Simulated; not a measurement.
# WO2F: bonding charge in real space, part 4 of 4

For WO2F at its listed geometry, this session asks how the density differs from that of free atoms, which states sit where, how expansion changes the bonding charge, where a hole goes and how the functional moves the density.

DFT r2SCAN, scalar-relativistic, plane waves, PAW. The steps go on from the part before.

### 7 The same cell with r2SCAN+U

File input.yaml:

```yaml
crystal:
  lattice:
    - [3.0376111183, 0.0, -4.5878464746]
    - [0.0, -5.50585962, 0.0]
    - [-4.9761366182, 2.75292981, 0.0]
  atoms:
    - { symbol: W, position: [0.0, 0.0, 0.5], spin: 0.45 }
    - { symbol: W, position: [0.5, 0.5, 0.5], spin: 0.45 }
    - { symbol: O, position: [0.25101716, 0.770117, 0.51343266], spin: -0.03 }
    - { symbol: O, position: [0.24898284, 0.25668434, 0.48656734], spin: -0.03 }
    - { symbol: O, position: [0.75101716, 0.74331566, 0.51343266], spin: -0.03 }
    - { symbol: O, position: [0.74898284, 0.229883, 0.48656734], spin: -0.03 }
    - { symbol: F, position: [0.25, 0.26939849, 0.0], spin: 0.05 }
    - { symbol: F, position: [0.75, 0.73060151, 0.0], spin: 0.05 }
magnetization:
  spin_polarized: true
basis:
  ecutwfc: 500
  fft_grid_basis: typed
kpoints:
  mp_grid: { grid: [6, 6, 6] }
hamiltonian:
  xc: r2scan
  hubbard: { sites: [{ species: W, l: d, u_eff: 6.2 }] }
  pseudopotentials: { kind: paw }
scf:
  occupations: { method: gaussian, width: 0.05 }
output:
  forces: true
  stress: true
  eigenvalues: true
  bader: true
  write_density: true
  volumetric_format: npy
  populations: true
```

Command:

```sh
$ dft run input.yaml --threads 2 --pin off --max-ram 4096MiB --backend cpu --events-out ev --progress --plain --runs-dir out
```

The log of the run:

```text
Warning: RAYON_NUM_THREADS=2 ignored (pool sized by the plan → 2); use --threads N
W: projections on atomic orbitals take those of the free atom [Kr 4d10 4f14] 5s2 5p6 5d4 6s2, of charge +0.00 (hamiltonian.pseudopotentials.projection_atoms); the dataset's partial waves leave at most 6.5e-5 of an orbital's norm unspanned inside its sphere
O: projections on atomic orbitals take those of the free atom [He] 2s2 2p4, of charge +0.00 (hamiltonian.pseudopotentials.projection_atoms); the dataset's partial waves leave at most 1.9e-8 of an orbital's norm unspanned inside its sphere
F: projections on atomic orbitals take those of the free atom [He] 2s2 2p5, of charge +0.00 (hamiltonian.pseudopotentials.projection_atoms); the dataset's partial waves leave at most 1.6e-8 of an orbital's norm unspanned inside its sphere
Engine: dft, aarch64-unknown-linux-gnu
Pseudopotentials: kind: paw
Pseudopotential: W, paw, valence charge 14, recommended cutoff 500 eV (meta_gga), W.paw
Pseudopotential: O, paw, valence charge 6, recommended cutoff 500 eV (meta_gga), O.paw
Pseudopotential: F, paw, valence charge 7, recommended cutoff 500 eV (meta_gga), F.paw
Functional definition: r2SCAN
  parameter k0 = 0.174
  parameter k1 = 0.065
  parameter a1 = 4.9479
  exchange = r2scan_x(k0 = k0, k1 = k1, a1 = a1)
  correlation = r2scan_c
Crystal: 8 atoms, lattice volume = 125.697 Å³
Basis set: ecut = 500 eV, 3199 PW (Γ), exchange–correlation on 180×180×180 points (64 copies of the dense FFT grid, shifted against one another)
Bands: 42, of which v1, the nominal top of the filled ones, is band 33 counted from 1 (32 counted from 0)
Symmetry: 4 space group operations
Space group: C2/c (ITA 15), of the structure as read, at distance tolerance 5.0e-5 Å
Magnetic group: BNS 15.85 (UNI 92), of the structure as read, at distance tolerance 5.0e-5 Å
k-points: 68 of 216
Non-local potential: W, projectors of the file, l = 0: 3, l = 1: 2, l = 2: 2, l = 3: 1
Non-local potential: O, projectors of the file, l = 0: 2, l = 1: 2, l = 2: 1
Non-local potential: F, projectors of the file, l = 0: 2, l = 1: 2, l = 2: 1
PAW form: soft (Blöchl's): semilocal exchange-correlation on the pseudo side does not see the compensation charge
PAW frozen core: W, regenerated for the run's functional (the file was generated under x = pbe(κ = 0.804, μ = 0.2195149727645171), c = pbe(β = 0.06672455060314922))
PAW frozen core: O, regenerated for the run's functional (the file was generated under x = pbe(κ = 0.804, μ = 0.2195149727645171), c = pbe(β = 0.06672455060314922))
PAW frozen core: F, regenerated for the run's functional (the file was generated under x = pbe(κ = 0.804, μ = 0.2195149727645171), c = pbe(β = 0.06672455060314922))
PAW one-centre angular grid: W, 590 points (default); XC on 160 Gauss nodes
PAW one-centre angular grid: O, 302 points (default); XC on 160 Gauss nodes
PAW one-centre angular grid: F, 302 points (default); XC on 160 Gauss nodes
Initial density: superposition of atomic densities (chi_scale 0.1, normalization cell, long waves kept (reshape's long-wave potential 0.02 eV rms))
Starting moments: Σ|m| = 1.12 μB on 8 of 8 sites
Initial wavefunctions: pseudopotential atomic-orbital guess
Functional: x = r2scan, c = r2scan; τ floored in thin density (d = 2e-4 eV/Å³)
SCF iter   1: F=—  HF=-24684.000162 eV  |F-HF|=—  |Δ(HF+E_count)|=         —  Δρ=7.84e-2 (↑7.84e-2 ↓7.70e-2)  dr2=3.46e1  dr2_τ=5.93e-1  dr2_m=6.39e-2  M=1.091 μB ∫|m|=1.246 μB  β_m=0.30  ethr=3.10e-3  ⟨swp⟩=6.1  Hψ=22385  notcnv=0  defer=2
preconditioner: auto → none  [metal: Δε(μ)=0.023 eV  Ē_g=13.457 eV  σ=0.050 eV  W_gap=0.25  n_scr=26 (ndim 8)  ℏωp=23.4 eV  f_vac=0.178  D(μ)=2.79/eV (n_scr^D=14)  sad-step TF]
SCF iter   2: F=—  HF=-24678.007905 eV  |F-HF|=—  |Δ(HF+E_count)|=    5.99e0  Δρ=3.91e-2 (↑3.51e-2 ↓3.91e-2)  dr2=9.77e0  dr2_τ=1.02e-1  dr2_m=1.05e-1  M=1.610 μB ∫|m|=1.770 μB  β_m=0.30  ethr=3.10e-3  ⟨swp⟩=3.0  Hψ=11558  notcnv=0  defer=375  κ⁻¹=1.0e0(r=1)
SCF iter   3: F=—  HF=-24676.558213 eV  |F-HF|=—  |Δ(HF+E_count)|=    1.45e0  Δρ=2.88e-2 (↑2.88e-2 ↓2.17e-2)  dr2=1.13e0  dr2_τ=1.29e-1  dr2_m=2.27e-1  M=1.998 μB ∫|m|=2.392 μB  β_m=1.00  ethr=3.10e-3  ⟨swp⟩=3.1  Hψ=11663  notcnv=0  defer=309  κ⁻¹=3.8e-2(r=2)
SCF iter   4: F=—  HF=-24677.369561 eV  |F-HF|=—  |Δ(HF+E_count)|=   8.11e-1  Δρ=1.57e-2 (↑1.57e-2 ↓1.18e-2)  dr2=3.89e-1  dr2_τ=1.35e-2  dr2_m=4.36e-2  M=2.000 μB ∫|m|=2.775 μB  β_m=0.30  ethr=1.72e-3  ⟨swp⟩=2.6  Hψ=11575  notcnv=0  defer=327  κ⁻¹=2.4e-2(r=3)
SCF iter   5: F=—  HF=-24677.869243 eV  |F-HF|=—  |Δ(HF+E_count)|=   5.00e-1  Δρ=1.02e-2 (↑1.02e-2 ↓6.73e-3)  dr2=1.12e-1  dr2_τ=2.22e-3  dr2_m=3.89e-2  M=2.000 μB ∫|m|=2.842 μB  β_m=1.20  ethr=5.89e-4  ⟨swp⟩=2.4  Hψ=9523  notcnv=0  defer=327
Mixer restart at iter 5: flushing history
spin-set hold released at iteration 5 (site moments contracting): the magnetisation degrees of freedom join the quasi-Newton model from the next iteration; the mixer history was flushed
SCF iter   6: F=—  HF=-24678.207947 eV  |F-HF|=—  |Δ(HF+E_count)|=   3.39e-1  Δρ=4.95e-3 (↑4.95e-3 ↓4.44e-3)  dr2=3.55e-2  dr2_τ=1.80e-3  dr2_m=9.79e-4  M=2.000 μB ∫|m|=2.971 μB  β_m=1.20  ethr=1.70e-4  ⟨swp⟩=2.8  Hψ=11556  notcnv=0  defer=314  κ⁻¹=1.0e0(r=1)
SCF iter   7: F=—  HF=-24678.523499 eV  |F-HF|=—  |Δ(HF+E_count)|=   3.16e-1  Δρ=2.20e-3 (↑2.20e-3 ↓2.11e-3)  dr2=9.23e-3  dr2_τ=6.16e-4  dr2_m=2.40e-4  M=2.000 μB ∫|m|=3.044 μB  β_m=1.20  ethr=5.39e-5  ⟨swp⟩=2.5  Hψ=10063  notcnv=0  defer=310  κ⁻¹=2.8e-1(r=2)
SCF iter   8: F=—  HF=-24678.598027 eV  |F-HF|=—  |Δ(HF+E_count)|=   7.45e-2  Δρ=8.31e-4 (↑8.31e-4 ↓7.21e-4)  dr2=7.89e-4  dr2_τ=5.16e-5  dr2_m=6.58e-5  M=2.000 μB ∫|m|=3.075 μB  β_m=1.20  ethr=1.40e-5  ⟨swp⟩=2.2  Hψ=11702  notcnv=0  defer=302  κ⁻¹=2.3e-2(r=3)
SCF iter   9: F=—  HF=-24678.599164 eV  |F-HF|=—  |Δ(HF+E_count)|=   1.14e-3  Δρ=5.61e-4 (↑5.61e-4 ↓4.77e-4)  dr2=3.76e-4  dr2_τ=7.75e-6  dr2_m=4.51e-6  M=2.000 μB ∫|m|=3.070 μB  β_m=1.20  ethr=1.20e-6  ⟨swp⟩=2.5  Hψ=8938  notcnv=0  defer=302  κ⁻¹=8.4e-4(r=4)
[... 8 lines left out ...]
SCF 1 converged in 17 iterations: F = -24678.600569 eV  dr2 = 2.01e-9
Initial density: read from a saved state, or passed on in memory by an earlier SCF of this step, an earlier step, the calling program or the single point that the run made first
Starting moments: Σ|m| = 1.12 μB on 8 of 8 sites; this step starts from the density that it was given
[... 1 line left out ...]
preconditioner: auto → Resta (q_TF=auto, 2.451 Å⁻¹)  ε∞=4.1  [insulator: Δε(μ)=1.226 eV  Ē_g=13.376 eV  σ=0.050 eV  W_gap=1.00  n_scr=26 (ndim 8)  ℏωp=23.4 eV  f_vac=0.250  D(μ)=0.00/eV (n_scr^D=0)  ε∞_Penn≈4.1]
spin=Collinear: Resta preconditioning applied to the charge; magnetization (m = ρ↑ − ρ↓) channel mixes plain (no charge-response kernel on spin).
[... 5 lines left out ...]
SCF iter   7: F=-24678.600569 eV  HF=-24678.600569 eV  |F-HF|=7.01e-9  |Δ(HF+E_count)|=  1.46e-10  Δρ=1.91e-6 (↑1.91e-6 ↓1.87e-6)  dr2=9.81e-9  dr2_τ=3.98e-10  dr2_m=3.80e-10  M=2.000 μB ∫|m|=3.063 μB  ethr=1.50e-11  ⟨swp⟩=1.0  Hψ=19075  notcnv=0
SCF 2 converged in 7 iterations: F = -24678.600569 eV  dr2 = 9.81e-9
an SCF from another whole filling of 2 corrected shells (2 electrons), with the run's symmetry operations kept, reached no lower state that the run goes on to. This is no proof of a minimum. Whole fillings of corrected shells: 1 of 1 tried, 0 with no close
Initial wavefunctions: those read from a saved state, or passed on in memory by an earlier step or the calling program
iter 1 solved again at ethr=3.05e-12 eV; its pass at ethr=1.52e-6 eV (dr2=2.01e-9 eV) is discarded
SCF iter   1: F=-24678.600569 eV  HF=-24678.600569 eV  |F-HF|=7.66e-8  |Δ(HF+E_count)|=         —  Δρ=1.69e-6 (↑1.69e-6 ↓1.23e-6)  dr2=2.01e-9  dr2_τ=1.83e-10  dr2_m=1.06e-9  M=2.000 μB ∫|m|=3.062 μB  ethr=3.05e-12  ⟨swp⟩=1.0  Hψ=26291  notcnv=0
preconditioner: auto → Resta (q_TF=auto, 2.451 Å⁻¹)  ε∞=4.1  [insulator: Δε(μ)=1.518 eV  Ē_g=13.214 eV  σ=0.050 eV  W_gap=1.00  n_scr=26 (ndim 8)  ℏωp=23.4 eV  f_vac=0.250  D(μ)=0.00/eV (n_scr^D=0)  ε∞_Penn≈4.1]
spin=Collinear: Resta preconditioning applied to the charge; magnetization (m = ρ↑ − ρ↓) channel mixes plain (no charge-response kernel on spin).
SCF iter   2: F=-24678.600568 eV  HF=-24678.600568 eV  |F-HF|=4.49e-7  |Δ(HF+E_count)|=   1.19e-6  Δρ=1.42e-5 (↑1.42e-5 ↓6.94e-6)  dr2=1.96e-7  dr2_τ=8.54e-9  dr2_m=6.16e-8  M=2.000 μB ∫|m|=3.063 μB  ethr=1.52e-6  ⟨swp⟩=1.0  Hψ=16106  notcnv=0
SCF iter   3: F=-24678.600569 eV  HF=-24678.600569 eV  |F-HF|=2.40e-9  |Δ(HF+E_count)|=   1.34e-6  Δρ=1.77e-6 (↑1.19e-6 ↓1.77e-6)  dr2=2.23e-9  dr2_τ=1.42e-10  dr2_m=1.73e-9  M=2.000 μB ∫|m|=3.063 μB  ethr=1.52e-10  ⟨swp⟩=1.5  Hψ=12118  notcnv=0
an SCF along what the orbitals of the run's state read of its open shells (or to have them read: on a GPU, or by another smearing), with the run's symmetry operations kept, reached no lower state that the run goes on to. This is no proof of a minimum
Symmetry: 2 space group operations
k-points: 112 of 216
iter 1 solved again at ethr=3.05e-12 eV; its pass at ethr=1.52e-6 eV (dr2=2.01e-9 eV) is discarded
SCF iter   1: F=-24678.600569 eV  HF=-24678.600569 eV  |F-HF|=7.65e-8  |Δ(HF+E_count)|=         —  Δρ=1.69e-6 (↑1.69e-6 ↓1.23e-6)  dr2=2.01e-9  dr2_τ=1.83e-10  dr2_m=1.06e-9  M=2.000 μB ∫|m|=3.062 μB  ethr=3.05e-12  ⟨swp⟩=1.0  Hψ=43327  notcnv=0
spin=Collinear: Resta preconditioning applied to the charge; magnetization (m = ρ↑ − ρ↓) channel mixes plain (no charge-response kernel on spin).
SCF iter   2: F=-24678.600569 eV  HF=-24678.600569 eV  |F-HF|=3.82e-7  |Δ(HF+E_count)|=   1.64e-7  Δρ=1.08e-5 (↑1.08e-5 ↓7.94e-6)  dr2=5.58e-7  dr2_τ=9.34e-9  dr2_m=9.11e-9  M=2.000 μB ∫|m|=3.063 μB  ethr=1.52e-6  ⟨swp⟩=1.0  Hψ=26526  notcnv=0
SCF iter   3: F=-24678.600569 eV  HF=-24678.600569 eV  |F-HF|=8.95e-8  |Δ(HF+E_count)|=   1.44e-8  Δρ=4.68e-6 (↑4.68e-6 ↓4.61e-6)  dr2=1.14e-7  dr2_τ=2.06e-9  dr2_m=1.81e-9  M=2.000 μB ∫|m|=3.063 μB  ethr=1.05e-9  ⟨swp⟩=1.0  Hψ=23569  notcnv=0
SCF iter   4: F=-24678.600569 eV  HF=-24678.600569 eV  |F-HF|=8.38e-9  |Δ(HF+E_count)|=   1.43e-8  Δρ=1.49e-6 (↑1.49e-6 ↓1.22e-6)  dr2=1.09e-8  dr2_τ=1.99e-10  dr2_m=2.47e-10  M=2.000 μB ∫|m|=3.063 μB  ethr=1.52e-10  ⟨swp⟩=1.0  Hψ=19718  notcnv=0
an SCF along what the orbitals of the run's state read of its open shells (or to have them read: on a GPU, or by another smearing), with 2 of the crystal's symmetry operations given up (112 k-points in place of 68), reached no lower state that the run goes on to. This is no proof of a minimum
this state was not tested for a lower state beside it, because the mixer in use, unlike msr1, does not test its closes by its own steps (another_mixer; see scf.mixing.algorithm and scf.lower_state_search)
SCF converged after 17 iterations
Magnetization: 2.0000 μB (34.0000 up, 32.0000 down)
Absolute magnetization: 3.0660 μB (∫|ρ↑−ρ↓|, with the PAW one-centre terms)
Spin contamination: 0.1266 ħ² per cell (⟨S²⟩ above its minimum at these occupations)
Per-site moments (μB) at R_I (Å): [(0.5437158369010815, 0.772505601441931), (0.5437158369010815, 0.7725056014419311), (-0.11662411103554116, 0.7725056014419311), (-0.11662411103554116, 0.7725056014419311), (-0.116624111035541, 0.7725056014419311), (-0.11662411103554099, 0.772505601441931), (0.029058199627765954, 0.8568899795437972), (0.02905819962776591, 0.8568899795437972)]
Free energy (F): -24678.600569 eV
Harris-Foulkes:  -24678.600569 eV  (|F-HF|=7.66e-8)
Internal energy: -24678.600569 eV  (E = F + TS)
E sigma→0 (E₀):  -24678.600569 eV
Fermi energy:    5.526837 eV
--- Per-component energies (eV) ---
  E_band       = -881.459495
  E_kinetic    = 2003.246537
  E_local      = -6227.561072  (includes V_loc(G=0)·N_el)
  E_nonlocal   = 332.370600
  E_hartree    = 2325.417627
  E_xc         = -941.111625
  E_vxc        = -1161.802329  (∫ρ·V_xc dr)
  E_hubbard    = 11.085677  (on-site DFT+U / exact-exchange correction)
  E_vhub       = 0.368245  (the Hubbard potential's part of the band-sum identity)
  E_paw        = -18230.021301  (= ΣΔE_a)
  E_vpaw       = -549.735504  (= ΣTr[D̂ρ^β])
  E_aug_tail   = 0.006148  (compensation charges beyond the density's cutoff)
  E_vtau       = 70.811706  (kinetic-family band-sum trace: ∫τ·v_τ [+ j·A + Jᵃ·Aᵃ] dr)
  E_ewald      = -3950.666716
  E_core_change = -1.366444  (= ΣΔE_core)
  E_smearing   = -0.000000  (= −TS)
  E_closure    = -0.000000  (closes the sum)
  Σ components = -24678.600569   (vs F -24678.600569, Δ=0.00e0)
--- Forces (eV/Å), atoms counted from 1 ---
  atom   1  W      0.00000000     0.00000000    -0.00000000
  atom   2  W      0.00000000     0.00000000    -0.00000000
  atom   3  O     -0.24408959    -0.48558055     0.47157934
  atom   4  O      0.24408959    -0.48558055    -0.47157934
  atom   5  O     -0.24408959     0.48558055     0.47157934
  atom   6  O      0.24408959     0.48558055    -0.47157934
  atom   7  F      0.00000000     0.02951412     0.00000000
  atom   8  F      0.00000000    -0.02951412     0.00000000
  max |Σ_I F_I| component: 1.11e-16 eV/Å
--- Stress (GPa, compression-positive) ---
       -6.444386       0.000000       2.242382
        0.000000      -9.859786       0.000000
        2.242464       0.000000      -8.658471
  P = ⅓ Tr σ = -8.3209 GPa (-83.209 kbar)
--- Band table (eV; the first three rows and the last of 136) ---
  k-point 0 ↑: bands = ["-72.9269", "-72.9261", "-36.6591", "-36.6198", "-36.5329", "-36.5312", "-36.3637", "-36.3621", "-20.2566", "-19.9159", "-14.2229", "-13.6895", "-12.7002", "-12.6998", "-3.2138", "-2.2534", "-2.1025", "-2.0829", "-1.8966", "-1.3099", "-0.2813", "-0.0327", "-0.0249", "1.9137", "1.9482", "1.9780", "1.9906", "2.6549", "2.6859", "2.7404", "3.4427", "3.5679", "3.5758", "4.2536", "6.2846", "8.0545", "8.0801", "8.2585", "9.6842", "10.0304", "10.9727", "12.9773"]
  k-point 1 ↑: bands = ["-72.9268", "-72.9258", "-36.6476", "-36.6308", "-36.5330", "-36.5313", "-36.3637", "-36.3620", "-20.1762", "-19.9913", "-14.2213", "-13.6878", "-12.7044", "-12.7039", "-2.7857", "-2.2853", "-1.9057", "-1.8996", "-1.8758", "-1.8111", "-0.3241", "-0.2772", "-0.2579", "1.7113", "1.7305", "1.9019", "1.9283", "2.5315", "3.0534", "3.0592", "3.4003", "3.5713", "3.5791", "4.2535", "6.2886", "8.0186", "8.0278", "9.1656", "9.6765", "10.0154", "11.2671", "11.9050"]
  k-point 2 ↑: bands = ["-72.9260", "-72.9250", "-36.6532", "-36.6252", "-36.5332", "-36.5315", "-36.3636", "-36.3618", "-20.1434", "-20.0137", "-14.2208", "-13.6842", "-12.7123", "-12.7119", "-2.8476", "-2.1894", "-2.0174", "-1.6927", "-1.4331", "-1.4147", "-0.5277", "-0.5261", "-0.3122", "1.0229", "1.0312", "1.8105", "1.8257", "2.2297", "3.3150", "3.5767", "3.5840", "3.7238", "3.7252", "4.2540", "6.2971", "7.9407", "7.9628", "9.5631", "9.9684", "10.1306", "10.9044", "12.0199"]
  k-point 67 ↓: bands = ["-72.3139", "-72.3136", "-36.0175", "-36.0175", "-35.5102", "-35.4845", "-35.3552", "-35.3551", "-20.1035", "-19.9465", "-14.1262", "-14.1249", "-12.9957", "-12.9877", "-2.6858", "-2.0323", "-1.9835", "-1.7364", "-0.5950", "-0.2489", "0.0327", "0.1001", "1.6864", "1.6922", "1.9372", "2.1168", "2.1480", "2.3554", "2.5050", "2.6145", "2.6219", "2.6838", "8.3811", "8.7948", "9.8058", "9.8086", "9.9659", "10.5042", "10.6605", "11.0846", "12.3219", "13.1590"]
Occupation matrices written to <dir>
--- Löwdin populations: 8 sites ---
  site symbol       q [e]    m [muB]
     0      W     11.9183     1.2330
     1      W     11.9183     1.2330
     2      O      6.7072    -0.1426
     3      O      6.7072    -0.1426
     4      O      6.7072    -0.1426
     5      O      6.7072    -0.1426
     6      F      7.5055     0.0234
     7      F      7.5055     0.0234
  spilling = 0.004902 (of n_electrons = 66.000000)
--- Bader charges: 8 sites ---
  site symbol  charge [e]  shift [e]    m [muB]
     0      W      3.0429     0.0033     1.0901
     1      W      3.0429     0.0034     1.0901
     2      O     -1.1444     0.0017    -0.0797
     3      O     -1.1444     0.0017    -0.0797
     4      O     -1.1444     0.0017    -0.0797
     5      O     -1.1444     0.0017    -0.0797
     6      F     -0.7541     0.0001     0.0693
     7      F     -0.7541     0.0001     0.0693
  estimated error of the sums over rays = 2.3e-4 e
```

Run time: 26 min. Hardware: 2 threads of Arm Neoverse N1, shared host; peak memory 3.5 GiB.

Density with r2SCAN+U less that of the base run, valid outside the PAW spheres.

The difference in a lattice plane of the grid's cell (edges 5.50 and 5.51 Å, at 0.500 of the third edge), which holds W and O.

Ten even steps from '0' (-76.16 × 10⁻³ e/Å³) to '9' (31.06 × 10⁻³ e/Å³):
```
675346677777777776653246
136777777777777777765542
025777888777777788877642
456776898777677889877765
667889978766667889978766
677889877765456776898777
777788877642025777888777
777777765542136777777777
777776653246675346677777
777776641036663014667777
777777664357664235667777
777777777763124556777777
777788877752024677888777
677789867765456777898877
666787998876666787998876
456777898877677789867765
024677888777777788877752
124556777777777777777763
664235667777777777664357
663014667777777776641036
```
Columns run along the first of these edges and rows up along the second, over one cell in 24 and 20 even steps from the bottom left corner. Atoms in the plane (fractional): W at (0.00, 1.00), W at (0.50, 0.50), O at (0.25, 0.77), O at (0.25, 0.26), O at (0.75, 0.74), O at (0.75, 0.23).

> How does the change of level move the electrons?

Bader charges are W +2.89, O −1.09 and F −0.72 e with r2SCAN and W +3.04, O −1.14 and F −0.75 e with r2SCAN+U.
The gap on the mesh is closed with r2SCAN and 1.52 eV with r2SCAN+U.
The integrated |spin density| goes from 2.2 to 3.1 μB a cell.

### 8 What came out

The summary covers parts 1 to 4.

| quantity | value |
| --- | --- |
| gap on the mesh | none (metal) |
| pressure | -11.7 GPa |
| Bader charges | W +2.89, O -1.09, F -0.72 e |
| moment | 1.96 μB/cell |
| the states at the Fermi level | W 5d (75 %) and O 2p (20 %) |
| at 106 % volume | -19.1 GPa, gap none (metal), Bader W +2.86, O -1.07, F -0.72 e |
| with r2SCAN+U | gap 1.52 eV, -8.3 GPa, 26 min against 4.1 min |

**Reading.** O–W goes from 1.87 to 1.91 Å with the volume, and the deformation density at its midpoint from +0.009 to +0.01 e/Å³. In space (atomic cells sized by Bader volumes, not orbital character) the change of density that the hole brings, screening included, divides as O about 50 %, W about 30 % and F about 20 %; this need not match the band edge's orbital character. Spin-orbit coupling is left out, which matters for the bands of W.

In a charged cell the pressure and stress hold a term of the neutralising background, so they aren't those of the solid.
